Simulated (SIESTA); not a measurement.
## Si under changes of volume

One of the cells (20.568 Å³/atom); the others are scaled copies at fixed shape and fractional positions:

```xyz
2
Lattice="0.0000 2.7399 2.7399 2.7399 0.0000 2.7399 2.7399 2.7399 0.0000" Properties=species:S:1:pos:R:3 pbc="T T T"
Si    2.7399    2.7399    2.7399
Si    4.1098    4.1098    4.1098
```

- Program: SIESTA 5.4.2
- Functional: PBE
- Potentials or basis: PseudoDojo 0.4 standard (PBE files)
- Basis: DZP (energy shift 0.002 Ry)
- Grid cutoff: 500 Ry
- Energy shift: 0.002 Ry
- k mesh: 8 × 8 × 8
- Occupations: fermi-dirac, width 0.05 eV
- Spin: no spin polarisation

```tsv
volume (Å³/atom)	energy over the lowest point (meV/atom)	pressure (GPa)	gap on the mesh (eV)
18.955	47.96	9.4	0.53
19.358	27.63	6.8	0.57
19.761	13.24	4.6	0.60
20.568	0.00	0.8	0.66
20.971	?	?	?
21.375	4.46	-2.4	0.72
```

Task: What does the run at 20.971 Å³/atom give?

Result: Energy over the lowest point 0.21 meV/atom; pressure -0.9 GPa; gap on the mesh 0.69 eV.

Worked out: A Birch-Murnaghan fit of order 3 (a polynomial in V^(-2/3)) to the other rows has its minimum at 20.75 Å³/atom with B0 = V·E''(V) = 86 GPa and B' = 4.0. It gives 0.23 meV/atom at 20.971 Å³/atom, against the run's 0.21, and -dE/dV = -0.9 GPa, against -0.9. A straight line through the other rows of the gap, of slope 1.56 eV per unit of ln V, gives 0.69 eV, against the run's 0.69.

Energies are extrapolated to zero smearing.

Caveats: the basis of atomic orbitals isn't converged, which shifts pressures, moduli and gaps.

A mesh can miss the band edges.

Timing: 6 timed runs behind this (PBE single point; inputs of 2 atoms) needed 33 to 36 s of wall time each (median 35 s), on one thread of Arm Neoverse V1. Launch command of the longest: `siesta < Si.fdf > Si.out 2>&1`. The hosts were shared, so the times are rough.
